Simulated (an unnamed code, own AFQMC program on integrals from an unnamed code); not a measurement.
# TaCNH₃ClF (quartet): AFQMC on the coupled-cluster ladder as a fragment species, def2-SVP

Aim: compute TaCNH₃ClF (quartet) with auxiliary-field quantum Monte Carlo on the same integrals as coupled cluster, and set the energies side by side.

Method: def2-SVP, frozen cores; program: unnamed code, Gaussian basis, and an in-house AFQMC program on its integrals; all values are calculated.

Plan: PBE (unrestricted); CCSD(T) on UHF; r2SCAN (unrestricted); PBE0 (unrestricted); CCSD(T) on UHF; B3LYP (unrestricted); wB97M-V (unrestricted); B2PLYP (unrestricted); MP2 on UHF; PBE (unrestricted); r2SCAN (unrestricted); PBE0 (unrestricted); B3LYP (unrestricted); wB97M-V (unrestricted); B2PLYP (unrestricted); Phaseless AFQMC, CISD trial on UHF.

35 further runs of the same task are left out: 4 that didn't finish, 31 set aside as unsound or not needed.

**1. The system**

The geometry is a PBE0/def2-SVP stationary point (not a proven minimum). No spin-orbit coupling is included. Elements past krypton take def2 core potentials.

8 atoms, charge 0, spin multiplicity 4.

Atoms are counted from 1 here; the program's logs count them from 0.

Bond lengths: C1–N2 1.392 Å, C1–H6 1.112 Å, C1–H7 1.105 Å, C1–H8 1.107 Å, N2–Ta3 1.943 Å, Ta3–F4 1.894 Å, Ta3–Cl5 2.336 Å. Angles: N2–C1–H6 107.8°, N2–C1–H7 113.9°, N2–C1–H8 112.2°, H6–C1–H7 107.1°, H6–C1–H8 105.0°, H7–C1–H8 110.2°, C1–N2–Ta3 178.4°, N2–Ta3–F4 134.0°, N2–Ta3–Cl5 113.5°, F4–Ta3–Cl5 112.4°.

**2. PBE (unrestricted)**

in.yaml

```yaml
crystal:
  periodic: [false, false, false]
  atoms:
    - {symbol: C, position_ang: [0.708757, -0.921537, 1.594151]}
    - {symbol: N, position_ang: [0.154081, 0.116035, 0.850581]}
    - {symbol: Ta, position_ang: [-0.570151, 1.583502, -0.196701]}
    - {symbol: F, position_ang: [0.189657, 2.870832, -1.359161]}
    - {symbol: Cl, position_ang: [-2.880807, 1.841241, 0.031109]}
    - {symbol: H, position_ang: [1.813935, -0.796361, 1.581657]}
    - {symbol: H, position_ang: [0.491472, -1.926916, 1.190293]}
    - {symbol: H, position_ang: [0.425758, -0.868896, 2.662872]}
basis:
  gaussian: {orbitals: def2-SVP}
magnetization: {spin_polarized: true, initial_magnetization: 3}
hamiltonian: {xc: {name: PBE}}
output: {orbitals: {seedname: orbitals}}
```

Run with:

```bash
dft run in.yaml --threads 1 --pin off --events-out ev --progress --plain --max-ram 5632MiB --backend cpu
```

Log:

```text
Functional definition: PBE
  name "PBE"
  cite "Perdew, Burke & Ernzerhof, Phys. Rev. Lett. 77, 3865 (1996) doi:10.1103/PhysRevLett.77.3865"
  parent pbe
  parameter kappa = 0.804
  parameter beta = 0.06672455060314922
  exchange = pbe_x(kappa = kappa, mu = beta*pi^2/3)
  correlation = pbe_c(beta = beta)
1151 factors; their error is unknown
mean field evaluation 1: about -19329.1163 eV, gradient 6.0e1 eV
mean field evaluation 2: about -19112.5768 eV, gradient 1.7e2 eV
mean field evaluation 4: about -19338.0474 eV, gradient 4.8e1 eV
mean field evaluation 8: about -19350.1386 eV, gradient 1.2e0 eV
mean field evaluation 16: about -19350.0784 eV, gradient 2.6e-3 eV
mean field evaluation 32: about -19348.3573 eV, gradient 5.2e0 eV
mean field -19350.07840899 eV, -711.1022655762 hartree, gradient 6.6e-6 eV, S^2 3.755626; 6 other end points of the search recorded, 0 dependent functions left out
reference -19350.07846486 eV, -711.1022676293 hartree; 29, 26 occupied and 78, 81 virtual orbitals, 1151 factors
Total energy: -19350.07846486 eV, -711.1022676293 hartree
```

Run time: 11 s. Hardware: 1 thread of AMD EPYC 7R13 (Zen 3), shared host; peak memory 3.9 GiB.

From the report: ⟨S²⟩ of the determinant 3.756 (pure quartet: 3.75).

**3. CCSD(T) on UHF**

Changes to in.yaml since step 2:

```diff
@@ -14,3 +14,2 @@
 magnetization: {spin_polarized: true, initial_magnetization: 3}
-hamiltonian: {xc: {name: PBE}}
-output: {orbitals: {seedname: orbitals}}
+correlation: {method: ccsd_t, electrons: outside_noble_gas, hamiltonian_folder: ham}
```

Run with:

```bash
dft run in.yaml --threads 1 --pin off --events-out ev --progress --plain --max-ram 16896MiB --backend cuda --devices 0, --max-vram 18GiB
```

Log, cut to the lines that bear on the results:

```text
Functional definition: HF
  name "HF"
  cite "Fock, Z. Phys. 61, 126 (1930) doi:10.1007/BF01340294"
  parent pbe
[...]
1045 factors; integrals over basis functions are off by at most 1.4e-3 eV
[...]
mean field -19297.86683471 eV, -709.1835256117 hartree, gradient 1.7e-6 eV, S^2 3.762541; 16 other end points of the search recorded, 0 dependent functions left out
determinant -19297.86683471 eV, -709.1835256117 hartree, with singles and doubles -19317.77674999 eV, -709.9152015029 hartree
determinant -19297.72010704 eV, -709.1781334692 hartree, with singles and doubles -19317.53793658 eV, -709.9064252719 hartree
determinant -19296.88121958 eV, -709.1473049236 hartree, with singles and doubles -19316.67638745 eV, -709.8747639253 hartree
determinant -19296.71102024 eV, -709.1410502133 hartree, with singles and doubles -19316.54962259 eV, -709.8701054027 hartree
[...]
determinant -19295.72237786 eV, -709.1047182759 hartree, with singles and doubles -19315.62404262 eV, -709.8360909659 hartree
determinant -19294.68193227 eV, -709.0664826058 hartree, with singles and doubles -19314.52434507 eV, -709.7956778264 hartree
determinant -19297.86683471 eV, -709.1835256117 hartree, with singles and doubles -19317.78077326 eV, -709.9153493552 hartree
determinant -19297.72010704 eV, -709.1781334692 hartree, with singles and doubles -19317.54103305 eV, -709.9065390650 hartree
12 core orbitals not correlated: weight in the atoms' cores, before any rotation towards them, 0.948 or more for the frozen orbitals, at most 0.059 for the correlated occupied ones
reference -19297.86683471 eV, -709.1835256117 hartree; 17, 14 occupied and 78, 81 virtual orbitals, 1045 factors
second order -18.75235192 eV of doubles, -0.00000000 eV of singles
cycle   1  -19.91393880 eV  change   -2.5e-7 eV  update   4.6e-6
perturbative correction -0.58438321 eV, -0.0214756868 hartree
Total energy: -19318.36515672 eV, -709.9368250513 hartree
```

It took 15 s on 1 × NVIDIA H100 80GB HBM3 with 1 thread of AMD EPYC 7R13 (Zen 3), shared host; peak host memory 3.9 GiB.

From the report: ⟨S²⟩ of the determinant 3.763 (pure quartet: 3.75); correlation -20.4983 eV; T1 0.023; largest double amplitude 0.04.

This run also writes the integrals to the folder ham.

**4. r2SCAN (unrestricted)**

Changes to in.yaml since step 3:

```diff
@@ -14,2 +14,2 @@
 magnetization: {spin_polarized: true, initial_magnetization: 3}
-correlation: {method: ccsd_t, electrons: outside_noble_gas, hamiltonian_folder: ham}
+hamiltonian: {xc: {name: r2SCAN}}
```

Run with:

```bash
dft run in.yaml --threads 1 --pin off --events-out ev --progress --plain --max-ram 5632MiB --backend cpu
```

Log, cut to the lines that bear on the results:

```text
Functional definition: r2SCAN
  name "r2SCAN"
  cite "Furness, Kaplan, Ning, Perdew & Sun, J. Phys. Chem. Lett. 11, 8208 (2020) doi:10.1021/acs.jpclett.0c02405"
  cite "Furness, Kaplan, Ning, Perdew & Sun, J. Phys. Chem. Lett. 11, 9248 (2020) doi:10.1021/acs.jpclett.0c03077"
  parent r2scan
[...]
1151 factors; their error is unknown
[...]
mean field -19357.65039972 eV, -711.3805311029 hartree, gradient 2.6e-6 eV, S^2 3.758586; 6 other end points of the search recorded, 0 dependent functions left out
reference -19357.65042492 eV, -711.3805320291 hartree; 29, 26 occupied and 78, 81 virtual orbitals, 1151 factors
Total energy: -19357.65042492 eV, -711.3805320291 hartree
```

It took 34 s on 1 thread of AMD EPYC 7R13 (Zen 3), shared host; peak memory 3.9 GiB.

From the report: ⟨S²⟩ of the determinant 3.759 (pure quartet: 3.75).

**5. PBE0 (unrestricted)**

Changes to in.yaml since step 4:

```diff
@@ -14,2 +14,3 @@
 magnetization: {spin_polarized: true, initial_magnetization: 3}
-hamiltonian: {xc: {name: r2SCAN}}
+hamiltonian: {xc: {name: PBE0}}
+output: {orbitals: {seedname: orbitals}}
```

Same command.

Log, cut to the lines that bear on the results:

```text
Functional definition: PBE0
  name "PBE0"
  cite "Adamo & Barone, J. Chem. Phys. 110, 6158 (1999) doi:10.1063/1.478522"
  cite "Perdew, Burke & Ernzerhof, Phys. Rev. Lett. 77, 3865 (1996) doi:10.1103/PhysRevLett.77.3865"
  parent pbe
[...]
1045 factors; integrals over basis functions are off by at most 1.4e-3 eV
[...]
mean field -19350.03645522 eV, -711.1007238036 hartree, gradient 1.0e-5 eV, S^2 3.756531; 4 other end points of the search recorded, 0 dependent functions left out
reference -19350.03649755 eV, -711.1007253590 hartree; 29, 26 occupied and 78, 81 virtual orbitals, 1045 factors
Total energy: -19350.03649755 eV, -711.1007253590 hartree
```

Wall time 15 s (1 thread of AMD EPYC 7R13 (Zen 3), shared host); peak memory 3.9 GiB.

From the report: ⟨S²⟩ of the determinant 3.757 (pure quartet: 3.75).

**6. CCSD(T) on UHF**

Changes to in.yaml since step 5:

```diff
@@ -12,5 +12,4 @@
 basis:
-  gaussian: {orbitals: def2-SVP}
+  gaussian: {orbitals: def2-TZVPP}
 magnetization: {spin_polarized: true, initial_magnetization: 3}
-hamiltonian: {xc: {name: PBE0}}
-output: {orbitals: {seedname: orbitals}}
+correlation: {method: ccsd_t, electrons: outside_noble_gas}
```

Run with:

```bash
dft run in.yaml --threads 1 --pin off --events-out ev --progress --plain --max-ram 16896MiB --backend cuda --devices 0, --max-vram 18GiB
```

Log, cut to the lines that bear on the results:

```text
Functional definition: HF
  name "HF"
  cite "Fock, Z. Phys. 61, 126 (1930) doi:10.1007/BF01340294"
  parent pbe
[...]
1433 factors; integrals over basis functions are off by at most 1.2e-3 eV
[...]
mean field -19309.02624937 eV, -709.5936265361 hartree, gradient 4.9e-6 eV, S^2 3.765376; 16 other end points of the search recorded, 0 dependent functions left out
determinant -19309.02624937 eV, -709.5936265361 hartree, with singles and doubles -19334.73696370 eV, -710.5384778607 hartree
determinant -19308.88437269 eV, -709.5884126646 hartree, with singles and doubles -19334.51460354 eV, -710.5303062755 hartree
determinant -19308.03497565 eV, -709.5571978989 hartree, with singles and doubles -19333.64819356 eV, -710.4984662960 hartree
determinant -19307.87146743 eV, -709.5511890829 hartree, with singles and doubles -19333.53691612 eV, -710.4943769253 hartree
[...]
determinant -19306.99636364 eV, -709.5190296118 hartree, with singles and doubles -19332.73787232 eV, -710.4650126072 hartree
determinant -19306.85443819 eV, -709.5138139476 hartree, with singles and doubles -19332.69434952 eV, -710.4634131739 hartree
determinant -19309.02624937 eV, -709.5936265361 hartree, with singles and doubles -19334.62548735 eV, -710.5343811803 hartree
determinant -19308.88437269 eV, -709.5884126646 hartree, with singles and doubles -19334.40391817 eV, -710.5262386631 hartree
12 core orbitals not correlated: weight in the atoms' cores, before any rotation towards them, 0.934 or more for the frozen orbitals, at most 0.075 for the correlated occupied ones
reference -19309.02624937 eV, -709.5936265361 hartree; 17, 14 occupied and 204, 207 virtual orbitals, 1433 factors
second order -24.54266105 eV of doubles, -0.00000000 eV of singles
cycle   1  -25.59923517 eV  change    2.8e-6 eV  update   5.0e-6
perturbative correction -1.08235868 eV, -0.0397759477 hartree
Total energy: -19335.70784321 eV, -710.5741570246 hartree
```

It took 46 s on 1 × NVIDIA H100 80GB HBM3 with 1 thread of AMD EPYC 7R13 (Zen 3), shared host; peak host memory 3.9 GiB.

From the report: ⟨S²⟩ of the determinant 3.765 (pure quartet: 3.75); correlation -26.6816 eV; T1 0.022; largest double amplitude 0.04.

**7. B3LYP (unrestricted)**

Changes to in.yaml since step 6:

```diff
@@ -12,4 +12,4 @@
 basis:
-  gaussian: {orbitals: def2-TZVPP}
+  gaussian: {orbitals: def2-SVP}
 magnetization: {spin_polarized: true, initial_magnetization: 3}
-correlation: {method: ccsd_t, electrons: outside_noble_gas}
+hamiltonian: {xc: {name: B3LYP}}
```

Run with:

```bash
dft run in.yaml --threads 1 --pin off --events-out ev --progress --plain --max-ram 5632MiB --backend cpu
```

Log, cut to the lines that bear on the results:

```text
Functional definition: B3LYP
  name "B3LYP"
  cite "Stephens, Devlin, Chabalowski & Frisch, J. Phys. Chem. 98, 11623 (1994) doi:10.1021/j100096a001"
  cite "Becke, Phys. Rev. A 38, 3098 (1988) doi:10.1103/PhysRevA.38.3098"
  cite "Lee, Yang & Parr, Phys. Rev. B 37, 785 (1988) doi:10.1103/PhysRevB.37.785"
  cite "Vosko, Wilk & Nusair, Can. J. Phys. 58, 1200 (1980) doi:10.1139/p80-159"
[...]
1045 factors; integrals over basis functions are off by at most 1.4e-3 eV
[...]
mean field -19361.02102108 eV, -711.5043991534 hartree, gradient 1.3e-5 eV, S^2 3.754558; 4 other end points of the search recorded, 0 dependent functions left out
reference -19361.02130752 eV, -711.5044096799 hartree; 29, 26 occupied and 78, 81 virtual orbitals, 1045 factors
Total energy: -19361.02130752 eV, -711.5044096799 hartree
```

Run time: 13 s. Hardware: 1 thread of AMD EPYC 7R13 (Zen 3), shared host; peak memory 3.9 GiB.

From the report: ⟨S²⟩ of the determinant 3.755 (pure quartet: 3.75).

**8. wB97M-V (unrestricted)**

Changes to in.yaml since step 7:

```diff
@@ -14,2 +14,3 @@
 magnetization: {spin_polarized: true, initial_magnetization: 3}
-hamiltonian: {xc: {name: B3LYP}}
+hamiltonian: {xc: {name: wB97M-V}}
+output: {orbitals: {seedname: orbitals}}
```

Same command.

Log, cut to the lines that bear on the results:

```text
Functional definition: wB97M-V
  name "wB97M-V"
  cite "Mardirossian & Head-Gordon, J. Chem. Phys. 144, 214110 (2016) doi:10.1063/1.4952647"
  cite "Becke, J. Chem. Phys. 107, 8554 (1997) doi:10.1063/1.475007"
  cite "Vydrov & Van Voorhis, J. Chem. Phys. 133, 244103 (2010) doi:10.1063/1.3521275"
  # Of w^i u^j: cxij and so on, Table III.
[...]
  gx(w, u) = 1 - cx + cx01*u + cx10*w
  gss(w, u) = css00 + css04*u^4 + css10*w + css20*w^2 + css43*w^4*u^3
  gos(w, u) = cos00 + cos10*w + (cos20 + cos21*u)*w^2 + (cos60 + cos61*u)*w^6
[...]
      + integral(e_c_pw_mod_opposite_spin*gos(b97_w_opposite, b97_u_opposite)) + vv10(b, c)
1045 factors; integrals over basis functions are off by at most 1.4e-3 eV
253 factors; integrals over basis functions are off by at most 6.6e-5 eV
[...]
mean field -19355.07550802 eV, -711.2859055784 hartree, gradient 1.4e-5 eV, S^2 3.754502; 4 other end points of the search recorded, 0 dependent functions left out
reference -19355.07557124 eV, -711.2859079018 hartree; 29, 26 occupied and 78, 81 virtual orbitals, 1045 factors
Total energy: -19355.07557124 eV, -711.2859079018 hartree
```

Wall time 69 s (1 thread of AMD EPYC 7R13 (Zen 3), shared host); peak memory 3.9 GiB.

From the report: ⟨S²⟩ of the determinant 3.755 (pure quartet: 3.75).

**9. B2PLYP (unrestricted)**

Changes to in.yaml since step 8:

```diff
@@ -14,3 +14,3 @@
 magnetization: {spin_polarized: true, initial_magnetization: 3}
-hamiltonian: {xc: {name: wB97M-V}}
-output: {orbitals: {seedname: orbitals}}
+hamiltonian: {xc: {name: B2PLYP}}
+correlation: {electrons: outside_noble_gas}
```

Same command.

Log, cut to the lines that bear on the results:

```text
Functional definition: B2PLYP
  name "B2PLYP"
  cite "Grimme, J. Chem. Phys. 124, 034108 (2006) doi:10.1063/1.2148954"
  cite "Becke, Phys. Rev. A 38, 3098 (1988) doi:10.1103/PhysRevA.38.3098"
  cite "Lee, Yang & Parr, Phys. Rev. B 37, 785 (1988) doi:10.1103/PhysRevB.37.785"
[...]
1045 factors; integrals over basis functions are off by at most 1.4e-3 eV
[...]
mean field -19339.65948944 eV, -710.7193773450 hartree, gradient 1.8e-6 eV, S^2 3.757240; 4 other end points of the search recorded, 0 dependent functions left out
12 core orbitals not correlated: weight in the atoms' cores, before any rotation towards them, 0.972 or more for the frozen orbitals, at most 0.030 for the correlated occupied ones
reference -19339.65967126 eV, -710.7193840268 hartree; 17, 14 occupied and 78, 81 virtual orbitals, 1045 factors
second order -23.53292023 eV of doubles, -0.00000000 eV of singles
Total energy: -19346.01355972 eV, -710.9528851209 hartree
```

It took 19 s on 1 thread of AMD EPYC 7R13 (Zen 3), shared host; peak memory 3.9 GiB.

From the report: ⟨S²⟩ of the determinant 3.757 (pure quartet: 3.75).

**10. MP2 on UHF**

Changes to in.yaml since step 9:

```diff
@@ -12,5 +12,4 @@
 basis:
-  gaussian: {orbitals: def2-SVP}
+  gaussian: {orbitals: "def2-QZVPP.json"}
 magnetization: {spin_polarized: true, initial_magnetization: 3}
-hamiltonian: {xc: {name: B2PLYP}}
-correlation: {electrons: outside_noble_gas}
+correlation: {method: mp2, electrons: outside_noble_gas}
```

Run with:

```bash
dft run in.yaml --threads 1 --pin off --events-out ev --progress --plain --max-ram 16896MiB --backend cuda --devices 0, --max-vram 18GiB
```

Log, cut to the lines that bear on the results:

```text
Functional definition: HF
  name "HF"
  cite "Fock, Z. Phys. 61, 126 (1930) doi:10.1007/BF01340294"
  parent pbe
[...]
2497 factors; integrals over basis functions are off by at most 1.1e-3 eV
[...]
mean field -19309.64695678 eV, -709.6164371129 hartree, gradient 4.8e-6 eV, S^2 3.765835; 8 other end points of the search recorded, 0 dependent functions left out
12 core orbitals not correlated: weight in the atoms' cores, before any rotation towards them, 0.934 or more for the frozen orbitals, at most 0.076 for the correlated occupied ones
reference -19309.64695678 eV, -709.6164371129 hartree; 17, 14 occupied and 383, 386 virtual orbitals, 2497 factors
second order -26.57638411 eV of doubles, -0.00000000 eV of singles
Total energy: -19336.22334090 eV, -710.5931012150 hartree
```

It took 19 s on 1 × NVIDIA H100 80GB HBM3 with 1 thread of AMD EPYC 7R13 (Zen 3), shared host; peak host memory 3.9 GiB.

From the report: ⟨S²⟩ of the determinant 3.766 (pure quartet: 3.75).

**11. PBE (unrestricted)**

Changes to in.yaml since step 10:

```diff
@@ -12,4 +12,5 @@
 basis:
-  gaussian: {orbitals: "def2-QZVPP.json"}
+  gaussian: {orbitals: def2-TZVP}
 magnetization: {spin_polarized: true, initial_magnetization: 3}
-correlation: {method: mp2, electrons: outside_noble_gas}
+hamiltonian: {xc: {name: PBE}}
+output: {orbitals: {seedname: orbitals}}
```

The command is unchanged.

Log:

```text
Functional definition: PBE
  name "PBE"
  cite "Perdew, Burke & Ernzerhof, Phys. Rev. Lett. 77, 3865 (1996) doi:10.1103/PhysRevLett.77.3865"
  parent pbe
  parameter kappa = 0.804
  parameter beta = 0.06672455060314922
  exchange = pbe_x(kappa = kappa, mu = beta*pi^2/3)
  correlation = pbe_c(beta = beta)
1216 factors; their error is unknown
mean field evaluation 1: about -19335.1100 eV, gradient 7.0e1 eV
mean field evaluation 2: about -19027.0168 eV, gradient 2.0e2 eV
mean field evaluation 4: about -19349.4697 eV, gradient 4.7e1 eV
mean field evaluation 8: about -19360.9396 eV, gradient 1.3e0 eV
mean field evaluation 16: about -19360.9246 eV, gradient 7.1e-3 eV
mean field evaluation 32: about -19360.9246 eV, gradient 1.1e-5 eV
mean field evaluation 64: about -19360.8348 eV, gradient 2.7e0 eV
mean field -19360.92457885 eV, -711.5008549669 hartree, gradient 1.1e-5 eV, S^2 3.756777; 6 other end points of the search recorded, 0 dependent functions left out
reference -19360.92463844 eV, -711.5008571565 hartree; 29, 26 occupied and 159, 162 virtual orbitals, 1216 factors
Total energy: -19360.92463844 eV, -711.5008571565 hartree
```

Wall time 7.5 s (1 × NVIDIA H100 80GB HBM3 with 1 thread of AMD EPYC 7R13 (Zen 3), shared host); peak host memory 3.9 GiB.

From the report: ⟨S²⟩ of the determinant 3.757 (pure quartet: 3.75).

**12. r2SCAN (unrestricted)**

Changes to in.yaml since step 11:

```diff
@@ -14,3 +14,2 @@
 magnetization: {spin_polarized: true, initial_magnetization: 3}
-hamiltonian: {xc: {name: PBE}}
-output: {orbitals: {seedname: orbitals}}
+hamiltonian: {xc: {name: r2SCAN}}
```

Launched as before.

Log, cut to the lines that bear on the results:

```text
Functional definition: r2SCAN
  name "r2SCAN"
  cite "Furness, Kaplan, Ning, Perdew & Sun, J. Phys. Chem. Lett. 11, 8208 (2020) doi:10.1021/acs.jpclett.0c02405"
  cite "Furness, Kaplan, Ning, Perdew & Sun, J. Phys. Chem. Lett. 11, 9248 (2020) doi:10.1021/acs.jpclett.0c03077"
  parent r2scan
[...]
1216 factors; their error is unknown
[...]
mean field -19368.52931022 eV, -711.7803236899 hartree, gradient 1.0e-5 eV, S^2 3.760564; 6 other end points of the search recorded, 0 dependent functions left out
reference -19368.52933135 eV, -711.7803244664 hartree; 29, 26 occupied and 159, 162 virtual orbitals, 1216 factors
Total energy: -19368.52933135 eV, -711.7803244664 hartree
```

Wall time 8.5 s (1 × NVIDIA H100 80GB HBM3 with 1 thread of AMD EPYC 7R13 (Zen 3), shared host); peak host memory 3.9 GiB.

From the report: ⟨S²⟩ of the determinant 3.761 (pure quartet: 3.75).

**13. PBE0 (unrestricted)**

Changes to in.yaml since step 12:

```diff
@@ -14,2 +14,3 @@
 magnetization: {spin_polarized: true, initial_magnetization: 3}
-hamiltonian: {xc: {name: r2SCAN}}
+hamiltonian: {xc: {name: PBE0}}
+output: {orbitals: {seedname: orbitals}}
```

The command is unchanged.

Log:

```text
Functional definition: PBE0
  name "PBE0"
  cite "Adamo & Barone, J. Chem. Phys. 110, 6158 (1999) doi:10.1063/1.478522"
  cite "Perdew, Burke & Ernzerhof, Phys. Rev. Lett. 77, 3865 (1996) doi:10.1103/PhysRevLett.77.3865"
  parent pbe
  parameter a = 0.25
  parameter kappa = 0.804
  parameter beta = 0.06672455060314922
  exchange = (1 - a)*pbe_x(kappa = kappa, mu = beta*pi^2/3) + a*exact_x
  correlation = pbe_c(beta = beta)
1299 factors; their error is unknown
mean field evaluation 1: about -19346.1691 eV, gradient 5.5e1 eV
mean field evaluation 2: about -19248.8739 eV, gradient 1.4e2 eV
mean field evaluation 4: about -19359.4897 eV, gradient 1.6e1 eV
mean field evaluation 8: about -19360.7876 eV, gradient 3.3e-1 eV
mean field evaluation 16: about -19360.8383 eV, gradient 7.2e-3 eV
mean field evaluation 32: about -19360.8383 eV, gradient 4.7e-5 eV
mean field -19360.83828383 eV, -711.4976836831 hartree, gradient 1.2e-5 eV, S^2 3.757955; 6 other end points of the search recorded, 0 dependent functions left out
reference -19360.83832659 eV, -711.4976852545 hartree; 29, 26 occupied and 159, 162 virtual orbitals, 1299 factors
Total energy: -19360.83832659 eV, -711.4976852545 hartree
```

Run time: 9 s. Hardware: 1 × NVIDIA H100 80GB HBM3 with 1 thread of AMD EPYC 7R13 (Zen 3), shared host; peak host memory 3.9 GiB.

From the report: ⟨S²⟩ of the determinant 3.758 (pure quartet: 3.75).

(Part 1 of 2 ends here.)
